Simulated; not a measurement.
# Ti3TlSb5: a trial structure relaxed, part 3 of 4

Where does this trial cell of Ti3TlSb5 go when cell and atoms are let free?

DFT PBE, scalar-relativistic, plane waves, PAW. Earlier steps stand in the parts before.

### 4 Another rough relaxation

The end of the coarse run is made exact in the group found at a tolerance of 0.06 Å and reduced to its primitive cell.

input.yaml reads:

```yaml
crystal:
  lattice:
    - [8.4503642076, 0.0, 0.0]
    - [-4.2251821038, 7.318230075, 0.0]
    - [0.0, 0.0, 3.6331947884]
  atoms:
    - { symbol: Ti, position: [0.5517596932, 0.0, 0.0] }
    - { symbol: Ti, position: [0.0, 0.5517596932, 0.0] }
    - { symbol: Ti, position: [0.4482403068, 0.4482403068, 0.0] }
    - { symbol: Tl, position: [0.0, 0.0, 0.0] }
    - { symbol: Sb, position: [0.293568579, 0.0, 0.5] }
    - { symbol: Sb, position: [0.0, 0.293568579, 0.5] }
    - { symbol: Sb, position: [0.706431421, 0.706431421, 0.5] }
    - { symbol: Sb, position: [0.3333333333, 0.6666666667, 0.5] }
    - { symbol: Sb, position: [0.6666666667, 0.3333333333, 0.5] }
basis:
  ecutwfc: 420
kpoints:
  mp_grid: { grid: [3, 3, 6] }
hamiltonian:
  xc: pbe
scf:
  occupations: { method: gaussian, width: 0.1 }
  lower_state_search: "off"
output:
  forces: true
  stress: true
  eigenvalues: true
relax:
  adjacent_minimum: "off"
  f_tol: 0.04
  max_steps: 70
  cell: { stress_tol: 0.4 }
```

Started as:

```
> dft run input.yaml --threads 1 --pin off --max-ram 2560MiB --backend cpu --events-out ev --progress --plain --runs-dir out
```

Log:

```text
Warning: RAYON_NUM_THREADS=1 ignored (pool sized by the plan → 1); use --threads N
Engine: dft, x86_64-unknown-linux-gnu
Pseudopotentials: kind: paw
Pseudopotential: Ti, paw, valence charge 12, recommended cutoff 420 eV (normal), Ti.paw
Pseudopotential: Tl, paw, valence charge 13, recommended cutoff 420 eV (normal), Tl.paw
Pseudopotential: Sb, paw, valence charge 15, recommended cutoff 420 eV (normal), Sb.paw
Functional definition: PBE
  parameter kappa = 0.804
  parameter beta = 0.06672455060314922
  exchange = pbe_x(kappa = kappa, mu = beta*pi^2/3)
  correlation = pbe_c(beta = beta)
Crystal: 9 atoms, lattice volume = 224.683 Å³
Basis set: ecut = 420 eV, 4411 PW (Γ), exchange–correlation on 120×120×50 points (8 copies of the dense FFT grid, shifted against one another)
Bands: 75, of which v1, the nominal top of the filled ones, is band 62 counted from 1 (61 counted from 0)
Symmetry: 12 space group operations
Space group: P-62m (ITA 189), of the structure as read, at distance tolerance 6.1e-5 Å
k-points: 12 of 54 (time reversal used)
Non-local potential: Ti, projectors of the file, l = 0: 3, l = 1: 2, l = 2: 3, l = 3: 1
Non-local potential: Tl, projectors of the file, l = 0: 2, l = 1: 2, l = 2: 2, l = 3: 1
Non-local potential: Sb, projectors of the file, l = 0: 2, l = 1: 2, l = 2: 2, l = 3: 2
PAW form: soft (Blöchl's): semilocal exchange-correlation on the pseudo side does not see the compensation charge
PAW one-centre angular grid: Ti, 590 points (default); XC on 64 Gauss nodes
PAW one-centre angular grid: Tl, 590 points (default); XC on 64 Gauss nodes
PAW one-centre angular grid: Sb, 590 points (default); XC on 64 Gauss nodes
Initial density: superposition of atomic densities (neutral atoms: chi_scale 0, normalization atom), corrected by the library's trained network
Initial wavefunctions: pseudopotential atomic-orbital guess
Functional: x = pbe(κ = 0.804, μ = 0.2195149727645171), c = pbe(β = 0.06672455060314922)
SCF iter   1: F=—  HF=-51363.531018 eV  |F-HF|=—  |Δ(HF+E_count)|=         —  Δρ=5.76e-3  dr2=6.77e-2  ethr=1.77e-3  ⟨swp⟩=6.2  Hψ=3797  notcnv=0
preconditioner: auto → Kerker (q_TF=auto, 2.471 Å⁻¹)  [metal: Δε(μ)=0.071 eV  Ē_g=6.892 eV  σ=0.100 eV  W_gap=0.38  n_scr=68 (ndim 8)  ℏωp=17.5 eV  f_vac=0.000  D(μ)=7.72/eV (n_scr^D=68)]
SCF iter   2: F=—  HF=-51363.529026 eV  |F-HF|=—  |Δ(HF+E_count)|=   1.99e-3  Δρ=3.34e-3  dr2=3.16e-2  ethr=5.46e-5  ⟨swp⟩=1.2  Hψ=1049  notcnv=0
SCF iter   3: F=—  HF=-51363.528196 eV  |F-HF|=—  |Δ(HF+E_count)|=   8.30e-4  Δρ=5.31e-4  dr2=2.60e-3  ethr=2.55e-5  ⟨swp⟩=2.0  Hψ=1019  notcnv=0
SCF iter   4: F=—  HF=-51363.527907 eV  |F-HF|=—  |Δ(HF+E_count)|=   2.89e-4  Δρ=2.29e-4  dr2=2.59e-4  ethr=2.10e-6  ⟨swp⟩=2.0  Hψ=1033  notcnv=0
SCF iter   5: F=—  HF=-51363.527885 eV  |F-HF|=—  |Δ(HF+E_count)|=   2.20e-5  Δρ=6.32e-5  dr2=1.94e-5  ethr=2.09e-7  ⟨swp⟩=2.0  Hψ=1062  notcnv=0
SCF iter   6: F=—  HF=-51363.527683 eV  |F-HF|=—  |Δ(HF+E_count)|=   2.02e-4  Δρ=2.08e-5  dr2=1.60e-6  ethr=1.56e-8  ⟨swp⟩=2.0  Hψ=1122  notcnv=0
SCF iter   7: F=-51363.527683 eV  HF=-51363.527683 eV  |F-HF|=6.64e-9  |Δ(HF+E_count)|=   8.83e-8  Δρ=5.09e-6  dr2=5.82e-8  ethr=8.06e-11  ⟨swp⟩=9.2  Hψ=4302  notcnv=0
SCF 1 converged in 7 iterations: F = -51363.527683 eV  dr2 = 5.82e-8
relax step   1: F+E_penalty+E_count = -51363.52768321 eV  Δ(F+E_penalty+E_count) = +0.000e0 eV  max|allowed force component| = 1.772e-2 eV/Å  Δτ_max = 0.0000 Å  P = -0.028 GPa  Ω = 224.683 Å³  (7 SCF iters, dr2 threshold 1.00e-7 eV, accepted)
Initial density: handed on by an earlier stage of this run
Initial wavefunctions: pseudopotential atomic-orbital guess (no wavefunctions were taken with the density)
iter 1 solved again at ethr=6.10e-8 eV; its pass at ethr=3.10e-3 eV (dr2=7.57e-5 eV) is discarded
SCF iter   1: F=—  HF=-51363.527870 eV  |F-HF|=—  |Δ(HF+E_count)|=         —  Δρ=5.08e-6  dr2=5.83e-8  ethr=6.10e-8  ⟨swp⟩=4.0  Hψ=6083  notcnv=0
preconditioner: auto → Kerker (q_TF=auto, 2.471 Å⁻¹)  [metal: Δε(μ)=0.055 eV  Ē_g=6.916 eV  σ=0.100 eV  W_gap=0.30  n_scr=68 (ndim 8)  ℏωp=17.5 eV  f_vac=0.000  D(μ)=7.86/eV (n_scr^D=68)]
SCF iter   2: F=—  HF=-51363.527683 eV  |F-HF|=—  |Δ(HF+E_count)|=   1.87e-4  Δρ=3.20e-6  dr2=2.53e-8  ethr=4.70e-11  ⟨swp⟩=2.9  Hψ=1790  notcnv=0
iter 3 did not close the SCF: its close was put off for the readings that it lacked (scf_convergence_deferred on its scf_iter line)
SCF iter   3: F=-51363.527683 eV  HF=-51363.527683 eV  |F-HF|=1.75e-10  |Δ(HF+E_count)|=   7.26e-9  Δρ=1.04e-6  dr2=3.60e-9  ethr=2.04e-11  ⟨swp⟩=2.0  Hψ=1083  notcnv=0
iter 4 did not close the SCF: its close was put off for the readings that it lacked (scf_convergence_deferred on its scf_iter line)
SCF iter   4: F=-51363.527683 eV  HF=-51363.527683 eV  |F-HF|=3.64e-11  |Δ(HF+E_count)|=  5.53e-10  Δρ=2.62e-7  dr2=1.75e-10  ethr=2.90e-12  ⟨swp⟩=2.0  Hψ=1125  notcnv=0
iter 5 did not close the SCF: its close was put off for the readings that it lacked (scf_convergence_deferred on its scf_iter line)
SCF iter   5: F=-51363.527683 eV  HF=-51363.527683 eV  |F-HF|=1.46e-11  |Δ(HF+E_count)|=  2.91e-11  Δρ=1.00e-7  dr2=3.26e-11  ethr=1.00e-12  ⟨swp⟩=1.0  Hψ=900  notcnv=0
iter 6 did not close the SCF: its close was put off for the readings that it lacked (scf_convergence_deferred on its scf_iter line)
SCF iter   6: F=-51363.527683 eV  HF=-51363.527683 eV  |F-HF|=2.18e-11  |Δ(HF+E_count)|=  7.28e-12  Δρ=2.41e-8  dr2=1.98e-12  ethr=1.00e-12  ⟨swp⟩=1.0  Hψ=900  notcnv=0
SCF iter   7: F=-51363.527683 eV  HF=-51363.527683 eV  |F-HF|=7.28e-12  |Δ(HF+E_count)|=  7.28e-12  Δρ=6.50e-9  dr2=1.36e-13  ethr=1.00e-12  ⟨swp⟩=1.1  Hψ=1850  notcnv=0
SCF 2 converged in 7 iterations: F = -51363.527683 eV  dr2 = 1.36e-13
relax step   2: F+E_penalty+E_count = -51363.52768323 eV  Δ(F+E_penalty+E_count) = -1.871e-8 eV  max|allowed force component| = 1.775e-2 eV/Å  Δτ_max = 0.0000 Å  P = -0.028 GPa  Ω = 224.683 Å³  stress off target by 2.91e-1 GPa  SCF on the basis re-selected at this cell (its energy is not comparable with the rows above)  (7 SCF iters)
basis re-selected at this cell: Δ(F+E_penalty+E_count) = -1.871e-8 eV, ΔP = +0.000 GPa vs the last step (what re-selecting the basis moved, of the pressure what is left beyond the Pulay correction that the steps carried, after the strain that the cell walked since its last selection, with what the two solves' SCF thresholds leave and, on support functions, any second-order correction that the steps lacked; it is no measure of the basis error at this ecutwfc). This SCF's stress stands 2.91e-1 GPa from its target on what of the cell is left free (relax.cell.stress_tol is 4.00e-1 GPa) and its largest allowed force component is 1.77e-2 eV/Å (relax.f_tol is 4.00e-2 eV/Å): within both
SCF converged after 7 iterations
Free energy (F): -51363.527683 eV
Harris-Foulkes:  -51363.527683 eV  (|F-HF|=7.28e-12)
Internal energy: -51363.488386 eV  (E = F + TS)
E sigma→0 (E₀):  -51363.508035 eV
Entropy (-TS):   -0.039297 eV (-4.366 meV/atom)
Fermi energy:    11.472363 eV
--- Per-component energies (eV) ---
  E_band       = -1272.296246
  E_kinetic    = 2185.069427
  E_local      = -11403.778266  (includes V_loc(G=0)·N_el)
  E_nonlocal   = 2162.733957
  E_hartree    = 5018.937618
  E_xc         = -1214.226044
  E_vxc        = -988.045387  (∫ρ·V_xc dr)
  E_paw        = -36189.294701  (= ΣΔE_a)
  E_vpaw       = -3266.151613  (= ΣTr[D̂ρ^β])
  E_aug_tail   = 0.000394  (compensation charges beyond the density's cutoff)
  E_ewald      = -11922.930772
  E_smearing   = -0.039297  (= −TS)
  E_closure    = -0.000000  (closes the sum)
  Σ components = -51363.527683   (vs F -51363.527683, Δ=0.00e0)
--- Forces (eV/Å), atoms counted from 1 ---
  atom   1  Ti     0.01774725     0.00000000     0.00000000
  atom   2  Ti    -0.00887363     0.01536957     0.00000000
  atom   3  Ti    -0.00887363    -0.01536957     0.00000000
  atom   4  Tl    -0.00000000     0.00000000    -0.00000000
  atom   5  Sb     0.00727171     0.00000000    -0.00000000
  atom   6  Sb    -0.00363585     0.00629748     0.00000000
  atom   7  Sb    -0.00363585    -0.00629748     0.00000000
  atom   8  Sb     0.00000000    -0.00000000    -0.00000000
  atom   9  Sb     0.00000000     0.00000000    -0.00000000
  max |Σ_I F_I| component: 1.71e-17 eV/Å
--- Stress (GPa, compression-positive) ---
       -0.187176       0.000000      -0.000000
       -0.000000      -0.187176      -0.000000
       -0.000000      -0.000000       0.290960
  P = ⅓ Tr σ = -0.0278 GPa (-0.278 kbar)
--- Band table (eV; the first three rows and the last of 12) ---
  k-point 0: bands = ["-45.9701", "-45.9699", "-45.9699", "-22.3038", "-22.2971", "-22.2971", "-22.2310", "-22.2310", "-22.2288", "-22.1855", "-22.1855", "-22.1854", "-17.6973", "-17.6973", "-17.6564", "-17.6564", "-17.6523", "-17.6429", "-17.6042", "-17.6042", "-17.5960", "-17.5960", "-17.5902", "-17.5902", "-17.5794", "-17.5484", "-17.5404", "-17.5370", "-17.5370", "-17.5319", "-17.5319", "-17.4960", "-17.4927", "-17.4927", "-17.4883", "-17.4864", "-17.4864", "-0.6668", "-0.3749", "-0.2916", "-0.2916", "-0.1424", "-0.1424", "1.1404", "1.3890", "1.3890", "2.0413", "5.7177", "5.7177", "5.9691", "8.1515", "8.1515", "10.3811", "10.3811", "10.5183", "10.5209", "10.7217", "10.7217", "10.7657", "11.0920", "11.0920", "11.2558", "12.0696", "12.0696", "12.0973", "12.0973", "12.2518", "12.3375", "12.3375", "12.4114", "12.6193", "12.9398", "13.7679", "13.8398", "14.2724"]
  k-point 1: bands = ["-45.9696", "-45.9693", "-45.9693", "-22.3025", "-22.2964", "-22.2964", "-22.2303", "-22.2303", "-22.2282", "-22.1952", "-22.1952", "-22.1952", "-17.6966", "-17.6966", "-17.6556", "-17.6556", "-17.6485", "-17.6386", "-17.6067", "-17.6067", "-17.5980", "-17.5980", "-17.5900", "-17.5900", "-17.5746", "-17.5505", "-17.5390", "-17.5390", "-17.5361", "-17.5315", "-17.5315", "-17.4980", "-17.4944", "-17.4944", "-17.4810", "-17.4798", "-17.4798", "-0.4064", "-0.3032", "-0.3032", "-0.2829", "-0.1842", "-0.1842", "1.3254", "1.6236", "1.6236", "2.3336", "6.0266", "6.0266", "6.0792", "8.2826", "8.2826", "8.9990", "9.7093", "10.2126", "10.2126", "10.3824", "10.5124", "10.5124", "10.8448", "10.8448", "11.3732", "11.5121", "11.7078", "11.7078", "11.7714", "12.2293", "12.2293", "12.4494", "12.7474", "12.7474", "13.3570", "13.4947", "13.4947", "13.8462"]
  k-point 2: bands = ["-45.9684", "-45.9682", "-45.9682", "-22.2999", "-22.2951", "-22.2951", "-22.2290", "-22.2290", "-22.2269", "-22.2149", "-22.2144", "-22.2144", "-17.6952", "-17.6952", "-17.6540", "-17.6540", "-17.6417", "-17.6312", "-17.6119", "-17.6119", "-17.6016", "-17.6016", "-17.5898", "-17.5898", "-17.5642", "-17.5548", "-17.5429", "-17.5429", "-17.5307", "-17.5307", "-17.5267", "-17.5020", "-17.4978", "-17.4978", "-17.4662", "-17.4661", "-17.4661", "-0.3946", "-0.3946", "-0.1819", "-0.1819", "-0.1044", "0.2523", "1.7718", "2.1794", "2.1794", "3.1928", "5.6836", "6.8025", "6.8025", "7.4096", "8.1397", "8.1397", "8.1791", "8.6004", "9.0188", "9.0188", "10.3861", "10.3861", "10.6805", "11.2448", "11.2448", "11.4013", "11.4013", "12.0471", "12.1168", "12.3022", "12.3022", "12.4988", "12.7643", "12.7643", "13.0491", "13.1315", "13.4394", "13.4394"]
  k-point 11: bands = ["-45.9677", "-45.9677", "-45.9676", "-22.2965", "-22.2965", "-22.2943", "-22.2283", "-22.2273", "-22.2273", "-22.2243", "-22.2243", "-22.2240", "-17.6853", "-17.6799", "-17.6799", "-17.6691", "-17.6296", "-17.6296", "-17.6119", "-17.6092", "-17.6092", "-17.6062", "-17.5765", "-17.5720", "-17.5720", "-17.5509", "-17.5509", "-17.5444", "-17.5361", "-17.5266", "-17.5266", "-17.5009", "-17.5009", "-17.5008", "-17.4602", "-17.4582", "-17.4582", "-0.4584", "-0.4584", "-0.1671", "-0.1671", "-0.0168", "1.2520", "1.2520", "2.0151", "3.8559", "3.8559", "4.8358", "6.2962", "6.2962", "7.0765", "7.7342", "8.1411", "8.1411", "8.4188", "8.4188", "9.1144", "9.9241", "9.9241", "10.7385", "11.2043", "11.6337", "11.6337", "11.9402", "11.9771", "12.1566", "12.1566", "12.4851", "12.4851", "12.8033", "12.9036", "12.9172", "12.9172", "13.1677", "13.1677"]
--- Relaxed structure (1 steps of the walk, 1 accepted, 1 SCFs on fresh bases) ---
  F+E_penalty+E_count = -51363.52768323 eV   max|allowed force component| = 1.775e-2 eV/Å   (the final SCF, on the basis selected at the relaxed cell)
  cell:  # Å, volume = 224.6830 Å³
    - [8.450364207592864, 0.0, 0.0]
    - [-4.225182103796432, 7.318230075006179, 0.0]
    - [0.0, 0.0, 3.6331947884]
  atoms:
    - { symbol: Ti, position: [0.5517596932, 0.0, 0.0] }
    - { symbol: Ti, position: [0.0, 0.5517596932, 0.0] }
    - { symbol: Ti, position: [0.4482403068, 0.4482403068, 0.0] }
    - { symbol: Tl, position: [0.0, 0.0, 0.0] }
    - { symbol: Sb, position: [0.293568579, 0.0, 0.5000000000000001] }
    - { symbol: Sb, position: [0.0, 0.293568579, 0.5000000000000001] }
    - { symbol: Sb, position: [0.706431421, 0.7064314210000001, 0.5000000000000001] }
    - { symbol: Sb, position: [0.33333333333333337, 0.6666666666666669, 0.5000000000000001] }
    - { symbol: Sb, position: [0.6666666666666667, 0.3333333333333333, 0.5000000000000001] }
```

Wall time 30 s (1 thread of Intel Xeon Platinum 8488C (Sapphire Rapids), shared host); peak memory 0.61 GiB.

Relaxation path:

```
step  energy from step 1 (eV/cell)  largest force component (eV/Å)  pressure (GPa)  volume (Å³)
   1                        0.0000                          0.0177           -0.03       224.68
   2                        0.0000                          0.0177           -0.03       224.68
```

Step 1 is the start. Step 2 repeats the geometry before it on a plane-wave basis chosen anew for that cell, so its energy need not be comparable with the rows above.

|  | before | after | change |
| --- | --- | --- | --- |
| a (Å) | 8.450 | 8.450 | 0.0 % |
| b (Å) | 8.450 | 8.450 | 0.0 % |
| c (Å) | 3.633 | 3.633 | 0.0 % |
| volume (Å³/atom) | 24.96 | 24.96 | 0.0 % |
| shortest distance (Å) | 2.839 | 2.839 | 0.0 % |
| space group (0.01 Å) | P-62m | P-62m | same |

Forces and stress were held to the start's 12 operations: a distortion of lower symmetry was not tested.

### 5 Spin check on a coarse mesh

input.yaml: that of step 4 with these lines changed.

```diff
@@ -6,5 +6,5 @@
   atoms:
-    - { symbol: Ti, position: [0.5517596932, 0.0, 0.0] }
-    - { symbol: Ti, position: [0.0, 0.5517596932, 0.0] }
-    - { symbol: Ti, position: [0.4482403068, 0.4482403068, 0.0] }
+    - { symbol: Ti, position: [0.5517596932, 0.0, 0.0], spin: 1.0 }
+    - { symbol: Ti, position: [0.0, 0.5517596932, 0.0], spin: 1.0 }
+    - { symbol: Ti, position: [0.4482403068, 0.4482403068, 0.0], spin: 1.0 }
     - { symbol: Tl, position: [0.0, 0.0, 0.0] }
@@ -28,6 +28,4 @@
   eigenvalues: true
-relax:
-  adjacent_minimum: "off"
-  f_tol: 0.04
-  max_steps: 70
-  cell: { stress_tol: 0.4 }
+  populations: true
+magnetization:
+  spin_polarized: true
```

Started as:

```
> dft run input.yaml --threads 1 --pin off --max-ram 2560MiB --backend cpu --events-out ev --progress --plain --runs-dir out
```

Log, shortened:

```text
[...]
SCF converged after 23 iterations
Magnetization: 0.0000 μB (62.0000 up, 62.0000 down)
Absolute magnetization: 0.0001 μB (∫|ρ↑−ρ↓|, with the PAW one-centre terms)
Spin contamination: 0.0000 ħ² per cell (⟨S²⟩ above its minimum at these occupations)
[...]
Free energy (F): -51363.527683 eV
[...]
E sigma→0 (E₀):  -51363.508035 eV
Entropy (-TS):   -0.039297 eV (-4.366 meV/atom)
Fermi energy:    11.472362 eV
[...]
--- Band table (eV; the first three rows and the last of 24) ---
[...]
--- Löwdin populations: 9 sites ---
  site symbol       q [e]    m [muB]
     0     Ti     11.5083     0.0000
     1     Ti     11.5083     0.0000
     2     Ti     11.5083     0.0000
     3     Tl     13.4181    -0.0000
     4     Sb     14.9830    -0.0000
     5     Sb     14.9830    -0.0000
     6     Sb     14.9830    -0.0000
     7     Sb     15.2113    -0.0000
     8     Sb     15.2113    -0.0000
  spilling = 0.005527 (of n_electrons = 124.000000)
```

It took 72 s on 1 thread of Intel Xeon Platinum 8488C (Sapphire Rapids), shared host; peak memory 0.74 GiB.

Site by site:

```tsv
atom	Löwdin electrons
Ti1	11.51
Ti2	11.51
Ti3	11.51
Tl4	13.42
Sb5	14.98
Sb6	14.98
Sb7	14.98
Sb8	15.21
Sb9	15.21
```

The Löwdin counts miss 0.69 of the 124 electrons, which the atomic orbitals do not span, so they are no charges.

The same cell is solved with trial moments on Ti. The largest site moment that stays is 0.00 μB and the cell's total 0.00 μB. The workflow keeps spin only above 0.25 μB on a site, so the next run goes without spin.

(Continued in part 4 of 4.)
